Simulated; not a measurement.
# WN (doublet): PBE, r2SCAN, PBE0, B3LYP, CAM-B3LYP, wB97M-V, B2PLYP, RPA-PBE over vertical spin and charge gaps, def2-SVP, part 2 of 3


**16. B3LYP, charge 1, singlet**

in.yaml reads:

```yaml
crystal:
  periodic: [false, false, false]
  atoms:
    - {symbol: W, position_ang: [0.000000, 0.000000, 0.000000]}
    - {symbol: N, position_ang: [0.000000, 0.000000, 1.646222]}
basis:
  gaussian: {orbitals: def2-SVP}
total_charge: 1
magnetization: {spin_polarized: true, initial_magnetization: 0}
hamiltonian: {xc: {name: B3LYP}}
```

The run is started by

```console
dft run in.yaml --threads 1 --pin off --events-out ev --progress --plain --max-ram 2393MiB
```

Output, cut to the lines that bear on the results:

```text
Functional definition: B3LYP
  name "B3LYP"
  cite "Stephens, Devlin, Chabalowski & Frisch, J. Phys. Chem. 98, 11623 (1994) doi:10.1021/j100096a001"
  cite "Becke, Phys. Rev. A 38, 3098 (1988) doi:10.1103/PhysRevA.38.3098"
  cite "Lee, Yang & Parr, Phys. Rev. B 37, 785 (1988) doi:10.1103/PhysRevB.37.785"
  cite "Vosko, Wilk & Nusair, Can. J. Phys. 58, 1200 (1980) doi:10.1139/p80-159"
[...]
459 factors; integrals over basis functions are off by at most 1.0e-3 eV
[...]
mean field -3303.02916323 eV, -121.3840828750 hartree, gradient 5.7e-6 eV, S^2 0.968240; 5 other end points of the search recorded, 0 dependent functions left out
reference -3303.02935953 eV, -121.3840900890 hartree; 10, 10 occupied and 36, 36 virtual orbitals, 459 factors
Total energy: -3303.02935953 eV, -121.3840900890 hartree
```

Run time: 4.8 s. Hardware: 1 thread of Intel Xeon 6975P-C, shared host.

From the report: ⟨S²⟩ of the determinant 0.968 (pure singlet: 0.00). The determinant is far from a pure spin state, so its energy mixes those of several spin states (harmless only where they are near-degenerate, as at dissociation).

From charge 0, doublet: +8.683 eV.

**17. B3LYP, charge 1, triplet**

in.yaml: that of step 16 with these lines changed.

```diff
@@ -8,3 +8,3 @@
 total_charge: 1
-magnetization: {spin_polarized: true, initial_magnetization: 0}
+magnetization: {spin_polarized: true, initial_magnetization: 2}
 hamiltonian: {xc: {name: B3LYP}}
```

Same command.

Output, cut to the lines that bear on the results:

```text
Functional definition: B3LYP
  name "B3LYP"
  cite "Stephens, Devlin, Chabalowski & Frisch, J. Phys. Chem. 98, 11623 (1994) doi:10.1021/j100096a001"
  cite "Becke, Phys. Rev. A 38, 3098 (1988) doi:10.1103/PhysRevA.38.3098"
  cite "Lee, Yang & Parr, Phys. Rev. B 37, 785 (1988) doi:10.1103/PhysRevB.37.785"
  cite "Vosko, Wilk & Nusair, Can. J. Phys. 58, 1200 (1980) doi:10.1139/p80-159"
[...]
459 factors; integrals over basis functions are off by at most 1.0e-3 eV
[...]
mean field -3303.26141702 eV, -121.3926180445 hartree, gradient 2.8e-6 eV, S^2 2.084942; 4 other end points of the search recorded, 0 dependent functions left out
reference -3303.26162407 eV, -121.3926256534 hartree; 11, 9 occupied and 35, 37 virtual orbitals, 459 factors
Total energy: -3303.26162407 eV, -121.3926256534 hartree
```

Run time: 7.5 s. Hardware: 1 thread of Intel Xeon 6975P-C, shared host.

From the report: ⟨S²⟩ of the determinant 2.085 (pure triplet: 2.00).

From charge 0, doublet: +8.451 eV.

**18. CAM-B3LYP, charge 0, doublet**

in.yaml reads:

```yaml
crystal:
  periodic: [false, false, false]
  atoms:
    - {symbol: W, position_ang: [0.000000, 0.000000, 0.000000]}
    - {symbol: N, position_ang: [0.000000, 0.000000, 1.646222]}
basis:
  gaussian: {orbitals: def2-SVP}
magnetization: {spin_polarized: true, initial_magnetization: 1}
hamiltonian: {xc: {name: CAM-B3LYP}}
```

Launched as before.

Output, cut to the lines that bear on the results:

```text
Functional definition: CAM-B3LYP
  name "CAM-B3LYP"
  cite "Yanai, Tew & Handy, Chem. Phys. Lett. 393, 51 (2004) doi:10.1016/j.cplett.2004.06.011"
  cite "Iikura, Tsuneda, Yanai & Hirao, J. Chem. Phys. 115, 3540 (2001) doi:10.1063/1.1383587"
  cite "Becke, Phys. Rev. A 38, 3098 (1988) doi:10.1103/PhysRevA.38.3098"
  cite "Lee, Yang & Parr, Phys. Rev. B 37, 785 (1988) doi:10.1103/PhysRevB.37.785"
[...]
459 factors; integrals over basis functions are off by at most 1.0e-3 eV
113 factors; integrals over basis functions are off by at most 1.9e-4 eV
[...]
mean field -3308.69536661 eV, -121.5923120085 hartree, gradient 1.5e-5 eV, S^2 1.347594; 7 other end points of the search recorded, 0 dependent functions left out
reference -3308.69545361 eV, -121.5923152058 hartree; 11, 10 occupied and 35, 36 virtual orbitals, 459 factors
Total energy: -3308.69545361 eV, -121.5923152058 hartree
```

Wall time 3 s (1 thread of Intel Xeon 6975P-C, shared host).

From the report: ⟨S²⟩ of the determinant 1.348 (pure doublet: 0.75). The determinant is far from a pure spin state, so its energy mixes those of several spin states (harmless only where they are near-degenerate, as at dissociation).

**19. CAM-B3LYP, charge 1, singlet**

in.yaml: that of step 18 with these lines changed.

```diff
@@ -7,3 +7,4 @@
   gaussian: {orbitals: def2-SVP}
-magnetization: {spin_polarized: true, initial_magnetization: 1}
+total_charge: 1
+magnetization: {spin_polarized: true, initial_magnetization: 0}
 hamiltonian: {xc: {name: CAM-B3LYP}}
```

Launched as before.

Output, cut to the lines that bear on the results:

```text
Functional definition: CAM-B3LYP
  name "CAM-B3LYP"
  cite "Yanai, Tew & Handy, Chem. Phys. Lett. 393, 51 (2004) doi:10.1016/j.cplett.2004.06.011"
  cite "Iikura, Tsuneda, Yanai & Hirao, J. Chem. Phys. 115, 3540 (2001) doi:10.1063/1.1383587"
  cite "Becke, Phys. Rev. A 38, 3098 (1988) doi:10.1103/PhysRevA.38.3098"
  cite "Lee, Yang & Parr, Phys. Rev. B 37, 785 (1988) doi:10.1103/PhysRevB.37.785"
[...]
459 factors; integrals over basis functions are off by at most 1.0e-3 eV
113 factors; integrals over basis functions are off by at most 1.9e-4 eV
[...]
mean field -3300.07163998 eV, -121.2753959004 hartree, gradient 7.6e-6 eV, S^2 0.963051; 6 other end points of the search recorded, 0 dependent functions left out
reference -3300.07173570 eV, -121.2753994179 hartree; 10, 10 occupied and 36, 36 virtual orbitals, 459 factors
Total energy: -3300.07173570 eV, -121.2753994179 hartree
```

It took 3.1 s on 1 thread of Intel Xeon 6975P-C, shared host.

From the report: ⟨S²⟩ of the determinant 0.963 (pure singlet: 0.00). The determinant is far from a pure spin state, so its energy mixes those of several spin states (harmless only where they are near-degenerate, as at dissociation).

From charge 0, doublet: +8.624 eV.

**20. wB97M-V, charge 0, doublet**

in.yaml reads:

```yaml
crystal:
  periodic: [false, false, false]
  atoms:
    - {symbol: W, position_ang: [0.000000, 0.000000, 0.000000]}
    - {symbol: N, position_ang: [0.000000, 0.000000, 1.646222]}
basis:
  gaussian: {orbitals: def2-SVP}
magnetization: {spin_polarized: true, initial_magnetization: 1}
hamiltonian: {xc: {name: wB97M-V}}
output: {orbitals: {seedname: orbitals}}
```

Launched as before.

Output, cut to the lines that bear on the results:

```text
Functional definition: wB97M-V
  name "wB97M-V"
  cite "Mardirossian & Head-Gordon, J. Chem. Phys. 144, 214110 (2016) doi:10.1063/1.4952647"
  cite "Becke, J. Chem. Phys. 107, 8554 (1997) doi:10.1063/1.475007"
  cite "Vydrov & Van Voorhis, J. Chem. Phys. 133, 244103 (2010) doi:10.1063/1.3521275"
  # Of w^i u^j: cxij and so on, Table III.
[...]
  gx(w, u) = 1 - cx + cx01*u + cx10*w
[...]
459 factors; integrals over basis functions are off by at most 1.0e-3 eV
105 factors; integrals over basis functions are off by at most 8.5e-4 eV
[...]
mean field -3307.81528523 eV, -121.5599696145 hartree, gradient 1.4e-5 eV, S^2 1.280605; 7 other end points of the search recorded, 0 dependent functions left out
reference -3307.81532529 eV, -121.5599710868 hartree; 11, 10 occupied and 35, 36 virtual orbitals, 459 factors
Total energy: -3307.81532529 eV, -121.5599710868 hartree
```

It took 11 s on 1 thread of Intel Xeon 6975P-C, shared host.

From the report: ⟨S²⟩ of the determinant 1.281 (pure doublet: 0.75). The determinant is far from a pure spin state, so its energy mixes those of several spin states (harmless only where they are near-degenerate, as at dissociation).

**21. wB97M-V, charge 0, quartet**

in.yaml: that of step 20 with these lines changed.

```diff
@@ -7,3 +7,3 @@
   gaussian: {orbitals: def2-SVP}
-magnetization: {spin_polarized: true, initial_magnetization: 1}
+magnetization: {spin_polarized: true, initial_magnetization: 3}
 hamiltonian: {xc: {name: wB97M-V}}
```

The command is unchanged.

Output, cut to the lines that bear on the results:

```text
Functional definition: wB97M-V
  name "wB97M-V"
  cite "Mardirossian & Head-Gordon, J. Chem. Phys. 144, 214110 (2016) doi:10.1063/1.4952647"
  cite "Becke, J. Chem. Phys. 107, 8554 (1997) doi:10.1063/1.475007"
  cite "Vydrov & Van Voorhis, J. Chem. Phys. 133, 244103 (2010) doi:10.1063/1.3521275"
  # Of w^i u^j: cxij and so on, Table III.
[...]
  gx(w, u) = 1 - cx + cx01*u + cx10*w
[...]
459 factors; integrals over basis functions are off by at most 1.0e-3 eV
105 factors; integrals over basis functions are off by at most 8.5e-4 eV
[...]
mean field -3308.04881591 eV, -121.5685517086 hartree, gradient 1.8e-5 eV, S^2 3.807232; 0 other end points of the search recorded, 0 dependent functions left out
reference -3308.04885445 eV, -121.5685531249 hartree; 12, 9 occupied and 34, 37 virtual orbitals, 459 factors
Total energy: -3308.04885445 eV, -121.5685531249 hartree
```

It took 4 s on 1 thread of Intel Xeon 6975P-C, shared host.

From the report: ⟨S²⟩ of the determinant 3.807 (pure quartet: 3.75).

From charge 0, doublet: -0.234 eV.

**22. wB97M-V, charge 1, singlet**

in.yaml: that of step 21 with these lines changed.

```diff
@@ -7,3 +7,4 @@
   gaussian: {orbitals: def2-SVP}
-magnetization: {spin_polarized: true, initial_magnetization: 3}
+total_charge: 1
+magnetization: {spin_polarized: true, initial_magnetization: 0}
 hamiltonian: {xc: {name: wB97M-V}}
```

Launched as before.

Output, cut to the lines that bear on the results:

```text
Functional definition: wB97M-V
  name "wB97M-V"
  cite "Mardirossian & Head-Gordon, J. Chem. Phys. 144, 214110 (2016) doi:10.1063/1.4952647"
  cite "Becke, J. Chem. Phys. 107, 8554 (1997) doi:10.1063/1.475007"
  cite "Vydrov & Van Voorhis, J. Chem. Phys. 133, 244103 (2010) doi:10.1063/1.3521275"
  # Of w^i u^j: cxij and so on, Table III.
[...]
  gx(w, u) = 1 - cx + cx01*u + cx10*w
[...]
459 factors; integrals over basis functions are off by at most 1.0e-3 eV
105 factors; integrals over basis functions are off by at most 8.5e-4 eV
[...]
mean field -3299.32765042 eV, -121.2480547885 hartree, gradient 8.0e-6 eV, S^2 0.939136; 8 other end points of the search recorded, 0 dependent functions left out
reference -3299.32770019 eV, -121.2480566175 hartree; 10, 10 occupied and 36, 36 virtual orbitals, 459 factors
Total energy: -3299.32770019 eV, -121.2480566175 hartree
```

Run time: 12 s. Hardware: 1 thread of Intel Xeon 6975P-C, shared host.

From the report: ⟨S²⟩ of the determinant 0.939 (pure singlet: 0.00). The determinant is far from a pure spin state, so its energy mixes those of several spin states (harmless only where they are near-degenerate, as at dissociation).

From charge 0, doublet: +8.488 eV.

**23. wB97M-V, charge 1, triplet**

in.yaml: that of step 22 with these lines changed.

```diff
@@ -8,4 +8,4 @@
 total_charge: 1
-magnetization: {spin_polarized: true, initial_magnetization: 0}
+magnetization: {spin_polarized: true, initial_magnetization: 2}
 hamiltonian: {xc: {name: wB97M-V}}
-output: {orbitals: {seedname: orbitals}}
+output: {forces: true, orbitals: {seedname: orbitals}}
```

Launched as before.

Output:

```text
Functional definition: wB97M-V
  name "wB97M-V"
  cite "Mardirossian & Head-Gordon, J. Chem. Phys. 144, 214110 (2016) doi:10.1063/1.4952647"
  cite "Becke, J. Chem. Phys. 107, 8554 (1997) doi:10.1063/1.475007"
  cite "Vydrov & Van Voorhis, J. Chem. Phys. 133, 244103 (2010) doi:10.1063/1.3521275"
  # Of w^i u^j: cxij and so on, Table III.
  parameter omega = 0.3/bohr
  parameter cx = 0.15
  parameter cx01 = 1.007
  parameter cx10 = 0.259
  parameter css00 = 0.443
  parameter css04 = -1.437
  parameter css10 = -4.535
  parameter css20 = -3.390
  parameter css43 = 4.278
  parameter cos00 = 1.000
  parameter cos10 = 1.358
  parameter cos20 = 2.924
  parameter cos21 = -8.812
  parameter cos60 = -1.390
  parameter cos61 = 9.142
  parameter b = 6.0
  parameter c = 0.01
  gx(w, u) = 1 - cx + cx01*u + cx10*w
  gss(w, u) = css00 + css04*u^4 + css10*w + css20*w^2 + css43*w^4*u^3
  gos(w, u) = cos00 + cos10*w + (cos20 + cos21*u)*w^2 + (cos60 + cos61*u)*w^6
  exchange = spin_sum(e_x_unif_sr(omega)*gx(b97_w, b97_u_x)) + cx*exact_x_sr(omega) + exact_x_lr(omega)
  correlation = spin_sum(e_c_pw_mod_same_spin*gss(b97_w, b97_u_same))
      + integral(e_c_pw_mod_opposite_spin*gos(b97_w_opposite, b97_u_opposite)) + vv10(b, c)
459 factors; integrals over basis functions are off by at most 1.0e-3 eV
105 factors; integrals over basis functions are off by at most 8.5e-4 eV
mean field evaluation 1: about -3272.7051 eV, gradient 7.9e1 eV
mean field evaluation 2: about -3115.2402 eV, gradient 1.6e2 eV
mean field evaluation 4: about -3299.1831 eV, gradient 7.7e0 eV
mean field evaluation 8: about -3299.4715 eV, gradient 4.1e-1 eV
mean field evaluation 16: about -3299.4814 eV, gradient 4.8e-3 eV
mean field evaluation 32: about -3299.6996 eV, gradient 1.4e0 eV
mean field -3299.71103609 eV, -121.2621439519 hartree, gradient 1.6e-7 eV, S^2 2.078592; 2 other end points of the search recorded, 0 dependent functions left out
the calculation of the forces begins
reference -3299.71109292 eV, -121.2621460403 hartree; 11, 9 occupied and 35, 37 virtual orbitals, 459 factors
Total energy: -3299.71109292 eV, -121.2621460403 hartree
Atom 0 at     0.000000     0.000000     0.000000 Å, force     0.000000     0.000000     1.905597 eV/Å
Atom 1 at     0.000000     0.000000     1.646222 Å, force    -0.000000     0.000000    -1.905597 eV/Å
Dipole moment:     0.000000     0.000000    -0.986821 e Å
```

Wall time 14 s (1 thread of Intel Xeon 6975P-C, shared host).

From the report: ⟨S²⟩ of the determinant 2.079 (pure triplet: 2.00).

From charge 0, doublet: +8.104 eV.

**24. B2PLYP, charge 0, doublet**

in.yaml reads:

```yaml
crystal:
  periodic: [false, false, false]
  atoms:
    - {symbol: W, position_ang: [0.000000, 0.000000, 0.000000]}
    - {symbol: N, position_ang: [0.000000, 0.000000, 1.646222]}
basis:
  gaussian: {orbitals: def2-SVP}
magnetization: {spin_polarized: true, initial_magnetization: 1}
hamiltonian: {xc: {name: B2PLYP}}
correlation: {electrons: outside_noble_gas}
```

Same command.

Output, cut to the lines that bear on the results:

```text
Functional definition: B2PLYP
  name "B2PLYP"
  cite "Grimme, J. Chem. Phys. 124, 034108 (2006) doi:10.1063/1.2148954"
  cite "Becke, Phys. Rev. A 38, 3098 (1988) doi:10.1103/PhysRevA.38.3098"
  cite "Lee, Yang & Parr, Phys. Rev. B 37, 785 (1988) doi:10.1103/PhysRevB.37.785"
[...]
459 factors; integrals over basis functions are off by at most 1.0e-3 eV
[...]
mean field -3300.98806779 eV, -121.3090740012 hartree, gradient 2.9e-6 eV, S^2 1.464740; 7 other end points of the search recorded, 0 dependent functions left out
5 core orbitals not correlated: weight in the atoms' cores, before any rotation towards them, 0.988 or more for the frozen orbitals, at most 0.009 for the correlated occupied ones
reference -3300.98818049 eV, -121.3090781427 hartree; 6, 5 occupied and 35, 36 virtual orbitals, 459 factors
second order -12.94680238 eV of doubles, -0.00000000 eV of singles
Total energy: -3304.48381713 eV, -121.4375404199 hartree
```

Run time: 4.1 s. Hardware: 1 thread of Intel Xeon 6975P-C, shared host.

From the report: ⟨S²⟩ of the determinant 1.465 (pure doublet: 0.75). The determinant is far from a pure spin state, so its energy mixes those of several spin states (harmless only where they are near-degenerate, as at dissociation).

**25. B2PLYP, charge 0, quartet**

in.yaml: that of step 24 with these lines changed.

```diff
@@ -7,3 +7,3 @@
   gaussian: {orbitals: def2-SVP}
-magnetization: {spin_polarized: true, initial_magnetization: 1}
+magnetization: {spin_polarized: true, initial_magnetization: 3}
 hamiltonian: {xc: {name: B2PLYP}}
```

The command is unchanged.

Output, cut to the lines that bear on the results:

```text
Functional definition: B2PLYP
  name "B2PLYP"
  cite "Grimme, J. Chem. Phys. 124, 034108 (2006) doi:10.1063/1.2148954"
  cite "Becke, Phys. Rev. A 38, 3098 (1988) doi:10.1103/PhysRevA.38.3098"
  cite "Lee, Yang & Parr, Phys. Rev. B 37, 785 (1988) doi:10.1103/PhysRevB.37.785"
[...]
459 factors; integrals over basis functions are off by at most 1.0e-3 eV
[...]
mean field -3301.46547814 eV, -121.3266185080 hartree, gradient 4.8e-6 eV, S^2 3.893372; 0 other end points of the search recorded, 0 dependent functions left out
5 core orbitals not correlated: weight in the atoms' cores, before any rotation towards them, 0.986 or more for the frozen orbitals, at most 0.010 for the correlated occupied ones
reference -3301.46559148 eV, -121.3266226733 hartree; 7, 4 occupied and 34, 37 virtual orbitals, 459 factors
second order -11.90610438 eV of doubles, -0.00000000 eV of singles
Total energy: -3304.68023967 eV, -121.4447588151 hartree
```

It took 3 s on 1 thread of Intel Xeon 6975P-C, shared host.

From the report: ⟨S²⟩ of the determinant 3.893 (pure quartet: 3.75).

From charge 0, doublet: -0.196 eV.

**26. B2PLYP, charge 1, singlet**

in.yaml: that of step 25 with these lines changed.

```diff
@@ -7,3 +7,4 @@
   gaussian: {orbitals: def2-SVP}
-magnetization: {spin_polarized: true, initial_magnetization: 3}
+total_charge: 1
+magnetization: {spin_polarized: true, initial_magnetization: 0}
 hamiltonian: {xc: {name: B2PLYP}}
```

The command is unchanged.

Output, cut to the lines that bear on the results:

```text
Functional definition: B2PLYP
  name "B2PLYP"
  cite "Grimme, J. Chem. Phys. 124, 034108 (2006) doi:10.1063/1.2148954"
  cite "Becke, Phys. Rev. A 38, 3098 (1988) doi:10.1103/PhysRevA.38.3098"
  cite "Lee, Yang & Parr, Phys. Rev. B 37, 785 (1988) doi:10.1103/PhysRevB.37.785"
[...]
459 factors; integrals over basis functions are off by at most 1.0e-3 eV
[...]
mean field -3292.75505568 eV, -121.0065163866 hartree, gradient 2.5e-6 eV, S^2 1.001645; 17 other end points of the search recorded, 0 dependent functions left out
5 core orbitals not correlated: weight in the atoms' cores, before any rotation towards them, 0.988 or more for the frozen orbitals, at most 0.008 for the correlated occupied ones
reference -3292.75518510 eV, -121.0065211429 hartree; 5, 5 occupied and 36, 36 virtual orbitals, 459 factors
second order -12.65370158 eV of doubles, -0.00000000 eV of singles
Total energy: -3296.17168453 eV, -121.1320751810 hartree
```

Run time: 8 s. Hardware: 1 thread of Intel Xeon 6975P-C, shared host.

From the report: ⟨S²⟩ of the determinant 1.002 (pure singlet: 0.00). The determinant is far from a pure spin state, so its energy mixes those of several spin states (harmless only where they are near-degenerate, as at dissociation).

From charge 0, doublet: +8.312 eV.

**27. B2PLYP, charge 1, triplet**

in.yaml: that of step 26 with these lines changed.

```diff
@@ -8,3 +8,3 @@
 total_charge: 1
-magnetization: {spin_polarized: true, initial_magnetization: 0}
+magnetization: {spin_polarized: true, initial_magnetization: 2}
 hamiltonian: {xc: {name: B2PLYP}}
```

Launched as before.

Output, cut to the lines that bear on the results:

```text
Functional definition: B2PLYP
  name "B2PLYP"
  cite "Grimme, J. Chem. Phys. 124, 034108 (2006) doi:10.1063/1.2148954"
  cite "Becke, Phys. Rev. A 38, 3098 (1988) doi:10.1103/PhysRevA.38.3098"
  cite "Lee, Yang & Parr, Phys. Rev. B 37, 785 (1988) doi:10.1103/PhysRevB.37.785"
[...]
459 factors; integrals over basis functions are off by at most 1.0e-3 eV
[...]
mean field -3293.17161895 eV, -121.0218248043 hartree, gradient 4.8e-6 eV, S^2 2.249305; 7 other end points of the search recorded, 0 dependent functions left out
5 core orbitals not correlated: weight in the atoms' cores, before any rotation towards them, 0.986 or more for the frozen orbitals, at most 0.010 for the correlated occupied ones
reference -3293.17174876 eV, -121.0218295748 hartree; 6, 4 occupied and 35, 37 virtual orbitals, 459 factors
second order -11.64253386 eV of doubles, -0.00000000 eV of singles
Total energy: -3296.31523290 eV, -121.1373504863 hartree
```

Run time: 5.5 s. Hardware: 1 thread of Intel Xeon 6975P-C, shared host.

From the report: ⟨S²⟩ of the determinant 2.249 (pure triplet: 2.00).

From charge 0, doublet: +8.169 eV.

**28. RPA-PBE, charge 0, doublet**

in.yaml reads:

```yaml
crystal:
  periodic: [false, false, false]
  atoms:
    - {symbol: W, position_ang: [0.000000, 0.000000, 0.000000]}
    - {symbol: N, position_ang: [0.000000, 0.000000, 1.646222]}
basis:
  gaussian: {orbitals: def2-SVP}
magnetization: {spin_polarized: true, initial_magnetization: 1}
hamiltonian: {xc: {name: PBE}}
correlation: {method: rpa, electrons: outside_noble_gas}
```

Launched as before.

Output, cut to the lines that bear on the results:

```text
Functional definition: PBE
  name "PBE"
  cite "Perdew, Burke & Ernzerhof, Phys. Rev. Lett. 77, 3865 (1996) doi:10.1103/PhysRevLett.77.3865"
  parent pbe
[...]
459 factors; integrals over basis functions are off by at most 1.0e-3 eV
[...]
mean field -3310.76356313 eV, -121.6683168288 hartree, gradient 1.9e-6 eV, S^2 1.475110; 11 other end points of the search recorded, 0 dependent functions left out
5 core orbitals not correlated: weight in the atoms' cores, before any rotation towards them, 0.992 or more for the frozen orbitals, at most 0.006 for the correlated occupied ones
reference -3282.85110672 eV, -120.6425529754 hartree; 6, 5 occupied and 35, 36 virtual orbitals, 459 factors
Total energy: -3296.05991605 eV, -121.1279677653 hartree
```

It took 7.5 s on 1 thread of Intel Xeon 6975P-C, shared host.

From the report: ⟨S²⟩ of the determinant 1.475 (pure doublet: 0.75). The determinant is far from a pure spin state, so its energy mixes those of several spin states (harmless only where they are near-degenerate, as at dissociation).

(Continued in part 3 of 3.)
